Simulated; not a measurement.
# LiO: short molecular dynamics

The task, for LiO: run short molecular dynamics at set temperatures.

Program: an electronic-structure code. Level of theory: DFT PBE, scalar-relativistic, plane waves, PAW. These are calculated values, not measurements.

## Step 1: Starting point

The structure is hexagonal, space group P6_3/mmc (No. 194). The conventional cell has a = 3.142 Å, b = 3.142 Å, c = 7.650 Å, α = 90.00°, β = 90.00°, γ = 120.00°. Li (site symmetry -6m2) has 6 O at 1.97 Å as nearest neighbours. Around Li (site symmetry -3m) lie 6 O at 2.15 Å. O (site symmetry 3m) is surrounded by 1 O at 1.51 Å and 6 Li at 1.97 to 2.15 Å.

Coordinates:

```
Li O
1.0
    -1.57100   -2.72105    0.00000
    -4.71300    2.72105    0.00000
     0.00000    0.00000   -7.65000
Li O
8 8
Direct
  0.00000 0.66667 0.25000
  0.50000 0.16667 0.25000
  0.00000 0.33333 0.75000
  0.50000 0.83333 0.75000
  0.50000 0.50000 0.00000
  0.00000 0.00000 0.00000
  0.50000 0.50000 0.50000
  0.00000 0.00000 0.50000
  0.00000 0.66667 0.84900
  0.50000 0.16667 0.84900
  0.00000 0.66667 0.65100
  0.50000 0.16667 0.65100
  0.00000 0.33333 0.15100
  0.50000 0.83333 0.15100
  0.00000 0.33333 0.34900
  0.50000 0.83333 0.34900
```

The cell is taken as given, not relaxed at this level.

## Step 2: The perfect supercell on the trajectory's mesh

The input, input.yaml:

```yaml
crystal:
  lattice:
    - [-1.5709996063, -2.7210511367, 0.0]
    - [-4.7129988187, 2.7210511367, 0.0]
    - [0.0, 0.0, -7.65]
  atoms:
    - { symbol: Li, position: [0.0, 0.6666666667, 0.25] }
    - { symbol: Li, position: [0.5, 0.1666666667, 0.25] }
    - { symbol: Li, position: [0.0, 0.3333333333, 0.75] }
    - { symbol: Li, position: [0.5, 0.8333333333, 0.75] }
    - { symbol: Li, position: [0.5, 0.5, 0.0] }
    - { symbol: Li, position: [0.0, 0.0, 0.0] }
    - { symbol: Li, position: [0.5, 0.5, 0.5] }
    - { symbol: Li, position: [0.0, 0.0, 0.5] }
    - { symbol: O, position: [0.0, 0.6666666667, 0.849] }
    - { symbol: O, position: [0.5, 0.1666666667, 0.849] }
    - { symbol: O, position: [0.0, 0.6666666667, 0.651] }
    - { symbol: O, position: [0.5, 0.1666666667, 0.651] }
    - { symbol: O, position: [0.0, 0.3333333333, 0.151] }
    - { symbol: O, position: [0.5, 0.8333333333, 0.151] }
    - { symbol: O, position: [0.0, 0.3333333333, 0.349] }
    - { symbol: O, position: [0.5, 0.8333333333, 0.349] }
  symmetry: { detect: false }
basis:
  ecutwfc: 420
kpoints:
  mp_grid: { grid: [2, 2, 2], shift: [0.5, 0.5, 0.5] }
hamiltonian:
  xc: pbe
scf:
  occupations: { method: gaussian, width: 0.1 }
output:
  forces: true
  stress: true
  eigenvalues: true
```

Run with:

```console
dft run input.yaml --threads 4 --pin off --max-ram 5120MiB --backend cpu --events-out ev --progress --plain --runs-dir out
```

Standard output (excerpt; [...] marks lines left out):

```text
Warning: RAYON_NUM_THREADS=4 ignored (pool sized by the plan → 4); use --threads N
[...]
Pseudopotentials: kind: paw
Pseudopotential: Li, paw, valence charge 3, recommended cutoff 420 eV (normal), Li.paw
Pseudopotential: O, paw, valence charge 6, recommended cutoff 420 eV (normal), O.paw
Functional definition: PBE
[...]
Crystal: 16 atoms, lattice volume = 130.808 Å³
Basis set: ecut = 420 eV, 2561 PW (Γ), exchange–correlation on 48×80×108 points (8 copies of the dense FFT grid, shifted against one another)
Bands: 52, of which v1, the nominal top of the filled ones, is band 36 counted from 1 (35 counted from 0)
Symmetry: 1 space group operations
k-points: 4 of 8 (time reversal used)
[...]
SCF iter   1: F=—  HF=-6180.098390 eV  |F-HF|=—  |Δ(HF+E_count)|=         —  Δρ=6.93e-3  dr2=2.23e-2  ethr=1.77e-3  ⟨swp⟩=5.8  Hψ=847  notcnv=0  defer=16
[...]
SCF iter   6: F=-6180.095454 eV  HF=-6180.095454 eV  |F-HF|=1.87e-9  |Δ(HF+E_count)|=   7.04e-8  Δρ=2.16e-6  dr2=5.12e-9  ethr=1.39e-10  ⟨swp⟩=8.0  Hψ=544  notcnv=0
[...]
SCF converged after 6 iterations
Free energy (F): -6180.095454 eV
[...]
E sigma→0 (E₀):  -6180.095454 eV
Fermi energy:    5.956408 eV
[...]
--- Forces (eV/Å), atoms counted from 1 ---
  atom   1  Li     0.06687984    -0.03861596    -0.00000022
  atom   2  Li     0.06688051    -0.03861727    -0.00000019
  atom   3  Li    -0.06688126     0.03861755     0.00000032
  atom   4  Li    -0.06687833     0.03861454    -0.00000001
  atom   5  Li    -0.00000007     0.00000008     0.00000038
  atom   6  Li     0.00000010    -0.00000009    -0.00000042
  atom   7  Li     0.00000033    -0.00000033    -0.00000022
  atom   8  Li    -0.00000042     0.00000037     0.00000043
[...]
--- Stress (GPa, compression-positive) ---
        1.197646      -1.505047      -0.000001
       -1.505044      -0.540226      -0.000000
       -0.000001       0.000000       5.311050
  P = ⅓ Tr σ = 1.9895 GPa (19.895 kbar)
--- Band table (eV) ---
[...]
```

Run time: 0.58 s. Hardware: 4 threads of Intel Xeon 6975P-C (Granite Rapids), shared host; peak memory 0.43 GiB.

## Step 3: Molecular dynamics, 450 K

150 steps of 3 fs with a Langevin thermostat, velocities drawn for 450 K, at 1.01 times the reference volume.

Changes to input.yaml since step 2:

```diff
@@ -2,5 +2,5 @@
   lattice:
-    - [-1.5709996063, -2.7210511367, 0.0]
-    - [-4.7129988187, 2.7210511367, 0.0]
-    - [0.0, 0.0, -7.65]
+    - [-1.5762189124, -2.7300912401, 0.0]
+    - [-4.7286567371, 2.7300912401, 0.0]
+    - [0.0, 0.0, -7.6754154691]
   atoms:
@@ -22,3 +22,2 @@
     - { symbol: O, position: [0.5, 0.8333333333, 0.349] }
-  symmetry: { detect: false }
 basis:
@@ -30,3 +29,5 @@
 scf:
-  occupations: { method: gaussian, width: 0.1 }
+  occupations: { method: fermi_dirac, width: 0.0388 }
+  lower_state_search: "off"
+  convergence: { dr2_threshold: 1.0e-07 }
 output:
@@ -34,2 +35,9 @@
   stress: true
-  eigenvalues: true
+md:
+  timestep: 3.0
+  n_steps: 150
+  ensemble: nvt_langevin
+  temperature: 450.0
+  initial_velocities: maxwell_boltzmann
+  seed: 54909
+  friction: 0.02
```

Run with:

```console
dft run input.yaml --threads 4 --pin off --max-ram 5120MiB --backend cpu --events-out ev --progress --plain --runs-dir out
```

Standard output (excerpt; [...] marks lines left out):

```text
Warning: md: disabling space-group detection — thermal motion breaks the input geometry's symmetry, so no spatial operation reduces the k-mesh or symmetrises the density; time reversal is kept, so that k and −k are solved as one point where they differ and the mesh holds both, and exact [...]
Warning: output.stress: scf.convergence.dr2_threshold = 1e-7 eV (the SCF's general default) is looser than the 1.6e-9 eV advised for a printed stress (1e-10 eV for each atom of the cell: 16). What an SCF threshold leaves in a stress goes as its square root, and in the free energy as the [...]
Warning: RAYON_NUM_THREADS=4 ignored (pool sized by the plan → 4); use --threads N
[...]
[... 4 set-up lines as earlier in the session ...]
[...]
Crystal: 16 atoms, lattice volume = 132.116 Å³
Basis set: ecut = 420 eV, 2569 PW (Γ), exchange–correlation on 48×80×108 points (8 copies of the dense FFT grid, shifted against one another)
Bands: 52, of which v1, the nominal top of the filled ones, is band 36 counted from 1 (35 counted from 0)
[... 1 set-up line as earlier in the session ...]
k-points: 4 of 8 (time reversal used)
[...]
SCF iter   1: F=—  HF=-6180.108349 eV  |F-HF|=—  |Δ(HF+E_count)|=         —  Δρ=6.86e-3  dr2=2.20e-2  ethr=1.77e-3  ⟨swp⟩=6.0  Hψ=898  notcnv=0  defer=12
[...]
md step     0: t =     0.00 fs  T =   421.9 K  F+E_penalty+E_count = -6180.10547764 eV  E_kin = 0.872505 eV  P_inst = 1.7553 GPa  (6 SCF iters)
[...]
md step    13: t =    39.00 fs  T =   307.5 K  F+E_penalty+E_count = -6179.57648482 eV  E_kin = 0.636039 eV  P_inst = 2.5083 GPa  (6 SCF iters)
[...]
md step    26: t =    78.00 fs  T =   483.1 K  F+E_penalty+E_count = -6179.56774389 eV  E_kin = 0.999162 eV  P_inst = 2.6328 GPa  (5 SCF iters)
[...]
md step    39: t =   117.00 fs  T =   600.6 K  F+E_penalty+E_count = -6179.51073646 eV  E_kin = 1.242075 eV  P_inst = 1.7276 GPa  (6 SCF iters)
[...]
md step    52: t =   156.00 fs  T =   578.6 K  F+E_penalty+E_count = -6179.17698120 eV  E_kin = 1.196543 eV  P_inst = 2.8820 GPa  (5 SCF iters)
md step    53: t =   159.00 fs  T =   492.0 K  F+E_penalty+E_count = -6179.06847079 eV  E_kin = 1.017463 eV  P_inst = 2.8836 GPa  (5 SCF iters)
```

## Step 4: More of the same log: dynamics (nvt_langevin) at 450 K, volume x 1.01

Output, continued (excerpt; [...] marks lines left out):

```text
md step    54: t =   162.00 fs  T =   411.0 K  F+E_penalty+E_count = -6178.94741733 eV  E_kin = 0.850024 eV  P_inst = 3.1840 GPa  (6 SCF iters)
[...]
md step    78: t =   234.00 fs  T =   446.3 K  F+E_penalty+E_count = -6179.11871336 eV  E_kin = 0.923056 eV  P_inst = 3.8112 GPa  (6 SCF iters)
[...]
md step   102: t =   306.00 fs  T =   442.9 K  F+E_penalty+E_count = -6178.54378005 eV  E_kin = 0.916064 eV  P_inst = 4.6693 GPa  (6 SCF iters)
[...]
md step   126: t =   378.00 fs  T =   470.2 K  F+E_penalty+E_count = -6179.44284436 eV  E_kin = 0.972377 eV  P_inst = 1.4011 GPa  (6 SCF iters)
[...]
md step   149: t =   447.00 fs  T =   526.0 K  F+E_penalty+E_count = -6179.26326421 eV  E_kin = 1.087951 eV  P_inst = 5.6010 GPa  (5 SCF iters)
[...]
md step   150: t =   450.00 fs  T =   485.7 K  F+E_penalty+E_count = -6179.29750282 eV  E_kin = 1.004557 eV  P_inst = 5.7400 GPa  (6 SCF iters)
SCF converged after 6 iterations
Free energy (F): -6179.297503 eV
[...]
E sigma→0 (E₀):  -6179.297503 eV
Fermi energy:    6.076654 eV
[...]
--- Forces (eV/Å), atoms counted from 1 ---
  atom   1  Li     0.09990278    -0.92093013     0.25238700
  atom   2  Li    -0.08044037     0.05251618    -0.21718837
  atom   3  Li     0.30108778     0.27751981     0.30216653
  atom   4  Li    -0.16732122    -0.73033657     0.44550418
  atom   5  Li    -0.04108444    -0.02437016     0.04297070
  atom   6  Li    -0.39327689    -0.08181454     0.33820610
  atom   7  Li    -0.04512264    -0.10810625    -0.10674345
  atom   8  Li    -0.49955215     0.02448494    -0.50326360
[...]
--- Stress (GPa, compression-positive) ---
        2.841549      -2.940942      -0.186160
       -2.940941       0.975038       0.089127
       -0.186159       0.089130      10.966863
  P = ⅓ Tr σ = 4.9278 GPa (49.278 kbar)
--- MD trajectory: 150 steps, t = 0.0 → 450.0 fs ---
  final state: T = 485.7 K   F+E_penalty+E_count = -6179.29750282 eV   E_kin = 1.004557 eV
```

Wall time 62 s (4 threads of Intel Xeon 6975P-C (Granite Rapids), shared host); peak memory 0.45 GiB.

## Step 5: Traces and frames

Every 8 steps (energy changes from step 0; pressure with its kinetic part):

```tsv
time (fs)	T (K)	potential (meV/atom)	pressure (GPa)
0.0	422	0.0	1.8
24.0	247	48.7	1.0
48.0	283	38.8	3.5
72.0	358	43.4	2.0
96.0	336	48.2	2.2
120.0	604	42.3	2.0
144.0	473	58.7	3.6
168.0	386	70.3	3.5
192.0	513	44.2	3.0
216.0	499	52.0	3.0
240.0	519	72.7	3.4
264.0	568	65.1	4.9
288.0	645	69.4	2.7
312.0	588	89.6	5.5
336.0	476	60.3	2.2
360.0	477	47.5	5.1
384.0	429	42.2	0.7
408.0	631	42.5	3.9
432.0	457	60.8	1.0
```

Frames as positions (Å) and forces (eV/Å):

```xyz
16
Lattice="-1.576 -2.730 0.000 -4.729 2.730 0.000 0.000 0.000 -7.675" Properties=species:S:1:pos:R:3:forces:R:3 pbc="T T T" time_fs=300.0 T_K=558
Li   -2.819    1.823   -1.779   -0.806   -0.706    0.092
Li   -1.452   -1.078   -1.889    0.696    0.273    0.115
Li   -1.884    0.748   -5.538    0.500   -0.100   -0.686
Li   -4.830    0.937   -5.792   -0.080    0.080    0.676
Li   -3.387   -0.060    0.047    0.461   -0.054    0.541
Li   -0.239    0.018    0.213    0.354   -0.252   -0.305
Li   -2.866    0.108   -3.686   -1.008   -0.347    0.015
Li    0.081   -0.067   -3.730    0.173   -0.294    0.031
O    -3.284    1.895   -6.322    0.317   -0.504   -0.602
O    -1.709   -1.056   -6.493   -0.546    0.404    1.241
O    -3.152    1.861   -4.803   -0.411   -0.103    0.116
O    -1.849   -1.217   -4.897    0.590    0.749   -1.047
O    -1.303    0.909   -1.092   -1.302    0.066   -0.146
O    -4.562    1.087   -0.985    0.290   -1.177   -1.317
O    -1.441    0.748   -2.627    0.260    0.224    0.458
O    -4.673    0.624   -2.570    0.513    1.741    0.818
16
Lattice="-1.576 -2.730 0.000 -4.729 2.730 0.000 0.000 0.000 -7.675" Properties=species:S:1:pos:R:3:forces:R:3 pbc="T T T" time_fs=450.0 T_K=486
Li   -3.287    1.893   -2.165    0.100   -0.921    0.252
Li   -1.871   -1.093   -2.128   -0.080    0.053   -0.217
Li   -1.647    0.796   -5.976    0.301    0.278    0.302
Li   -4.832    0.918   -6.054   -0.167   -0.730    0.446
Li   -3.164   -0.048   -0.167   -0.041   -0.024    0.043
Li   -0.002   -0.045   -0.315   -0.393   -0.082    0.338
Li   -3.232   -0.122   -4.109   -0.045   -0.108   -0.107
Li    0.027   -0.174   -3.969   -0.500    0.024   -0.503
O    -3.270    1.622   -6.574    0.555    0.674   -1.757
O    -1.598   -0.921   -6.725   -0.277   -0.366   -0.799
O    -3.230    1.693   -5.095    0.267   -0.064    0.942
O    -1.540   -1.006   -5.210   -0.683    0.182    0.547
O    -1.737    0.635   -1.462   -0.196    0.513    2.358
O    -4.896    0.896   -1.323    0.485   -0.207    1.287
O    -1.976    0.699   -2.894    0.193    0.508   -1.614
O    -5.066    0.865   -2.786    0.482    0.271   -1.517
```

## Step 6: A check of the last frame with more k-points

The input, input.yaml:

```yaml
crystal:
  lattice:
    - [-1.5762189124, -2.7300912401, 0.0]
    - [-4.7286567371, 2.7300912401, 0.0]
    - [0.0, 0.0, -7.6754154691]
  atoms:
    - { symbol: Li, position: [0.001207815, 0.6947745164, 0.2820950641] }
    - { symbol: Li, position: [0.5970188541, 0.196688242, 0.2772093978] }
    - { symbol: Li, position: [0.0424601654, 0.3341412763, 0.7786290496] }
    - { symbol: Li, position: [0.5141325407, 0.8503888901, 0.7887775491] }
    - { symbol: Li, position: [0.515070314, 0.4973833557, 0.0218021672] }
    - { symbol: Li, position: [0.0126778529, 0.9962836454, 0.0410658196] }
    - { symbol: Li, position: [0.5462578135, 0.5014781554, 0.5353116103] }
    - { symbol: Li, position: [0.0436267349, 0.9797619431, 0.5170419998] }
    - { symbol: O, position: [0.0730130598, 0.6672079881, 0.8565095264] }
    - { symbol: O, position: [0.5065339912, 0.1691055547, 0.8761276939] }
    - { symbol: O, position: [0.0471959262, 0.6672928992, 0.6638241077] }
    - { symbol: O, position: [0.5206571573, 0.152036379, 0.6787414628] }
    - { symbol: O, position: [0.1012313438, 0.3336499621, 0.1904982813] }
    - { symbol: O, position: [0.5304972393, 0.8585424274, 0.1723358823] }
    - { symbol: O, position: [0.1214289733, 0.3774306368, 0.3770064451] }
    - { symbol: O, position: [0.5658347981, 0.8826963413, 0.3629809808] }
basis:
  ecutwfc: 420
kpoints:
  mp_grid: { grid: [8, 6, 4] }
hamiltonian:
  xc: pbe
scf:
  occupations: { method: fermi_dirac, width: 0.0388 }
output:
  forces: true
  stress: true
  eigenvalues: true
  populations: true
```

Run with:

```console
dft run input.yaml --threads 4 --pin off --max-ram 5120MiB --backend cpu --events-out ev --progress --plain --runs-dir out
```

Standard output (excerpt; [...] marks lines left out):

```text
Warning: RAYON_NUM_THREADS=4 ignored (pool sized by the plan → 4); use --threads N
[...]
[... 4 set-up lines as earlier in the session ...]
[...]
Crystal: 16 atoms, lattice volume = 132.116 Å³
Basis set: ecut = 420 eV, 2569 PW (Γ), exchange–correlation on 48×80×108 points (8 copies of the dense FFT grid, shifted against one another)
Bands: 52, of which v1, the nominal top of the filled ones, is band 36 counted from 1 (35 counted from 0)
[... 1 set-up line as earlier in the session ...]
Space group: P1 (ITA 1), of the structure as read, at distance tolerance 5.1e-5 Å
k-points: 100 of 192 (time reversal used)
[...]
  atom   4  Li    -0.11205470    -0.76566732     0.42690092
  atom   5  Li    -0.04095054    -0.02117739     0.04855891
  atom   6  Li    -0.37822607    -0.09316216     0.31549083
  atom   7  Li    -0.05348341    -0.09868782    -0.11069225
  atom   8  Li    -0.50043352     0.01889876    -0.48422621
[...]
--- Stress (GPa, compression-positive) ---
        2.993222      -1.500849      -0.110441
       -1.500847       2.744542       0.245550
       -0.110442       0.245552      10.240194
  P = ⅓ Tr σ = 5.3260 GPa (53.260 kbar)
--- Band table (eV; the first three rows and the last of 100) ---
[...]
--- Löwdin populations: 16 sites ---
  site symbol       q [e]
     0     Li      2.2207
     1     Li      2.2259
     2     Li      2.2253
     3     Li      2.2242
     4     Li      2.2542
     5     Li      2.2519
     6     Li      2.2537
     7     Li      2.2510
     8      O      6.6951
     9      O      6.6990
    10      O      6.6773
    11      O      6.6805
    12      O      6.6896
    13      O      6.6840
    14      O      6.6713
    15      O      6.6925
  spilling = 0.008386 (of n_electrons = 72.000000)
```

It took 10 s on 4 threads of Intel Xeon 6975P-C (Granite Rapids), shared host; peak memory 0.77 GiB.

Per atom:

```tsv
atom	Löwdin electrons
Li1	2.22
Li2	2.23
Li3	2.23
Li4	2.22
Li5	2.25
Li6	2.25
Li7	2.25
Li8	2.25
O9	6.70
O10	6.70
O11	6.68
O12	6.68
O13	6.69
O14	6.68
O15	6.67
O16	6.69
```

The Löwdin counts miss 0.60 of the 72 electrons, which the atomic orbitals do not span, so they are no charges.

Against the trajectory's mesh the free energy moves by +20.5 meV/atom and the forces by up to 0.100 eV/Å.

## Step 7: What came out

```
                                                quantity               value
               mean temperature, second half (450 K run)  518 K, spread 80 K
                  mean pressure, second half (450 K run)             3.5 GPa
mean potential energy above the perfect cell (450 K run)         62 meV/atom
       mean square move, first to last frame (450 K run)  Li 0.02, O 0.04 Å²
```

What this shows: Over the second half of the 450 K run the temperature averages 518 K, with a standard deviation of 80 K. Among the stored frames no atom gets farther than 0.5 Å from its first place (drift of the whole removed), against a shortest distance of 1.52 Å, so within this short run the atoms stay near their sites. The time step is on the long side for these atoms. The coarse mesh of the trajectory leaves force errors of up to 0.10 eV/Å. The trajectories are far too short for converged averages.
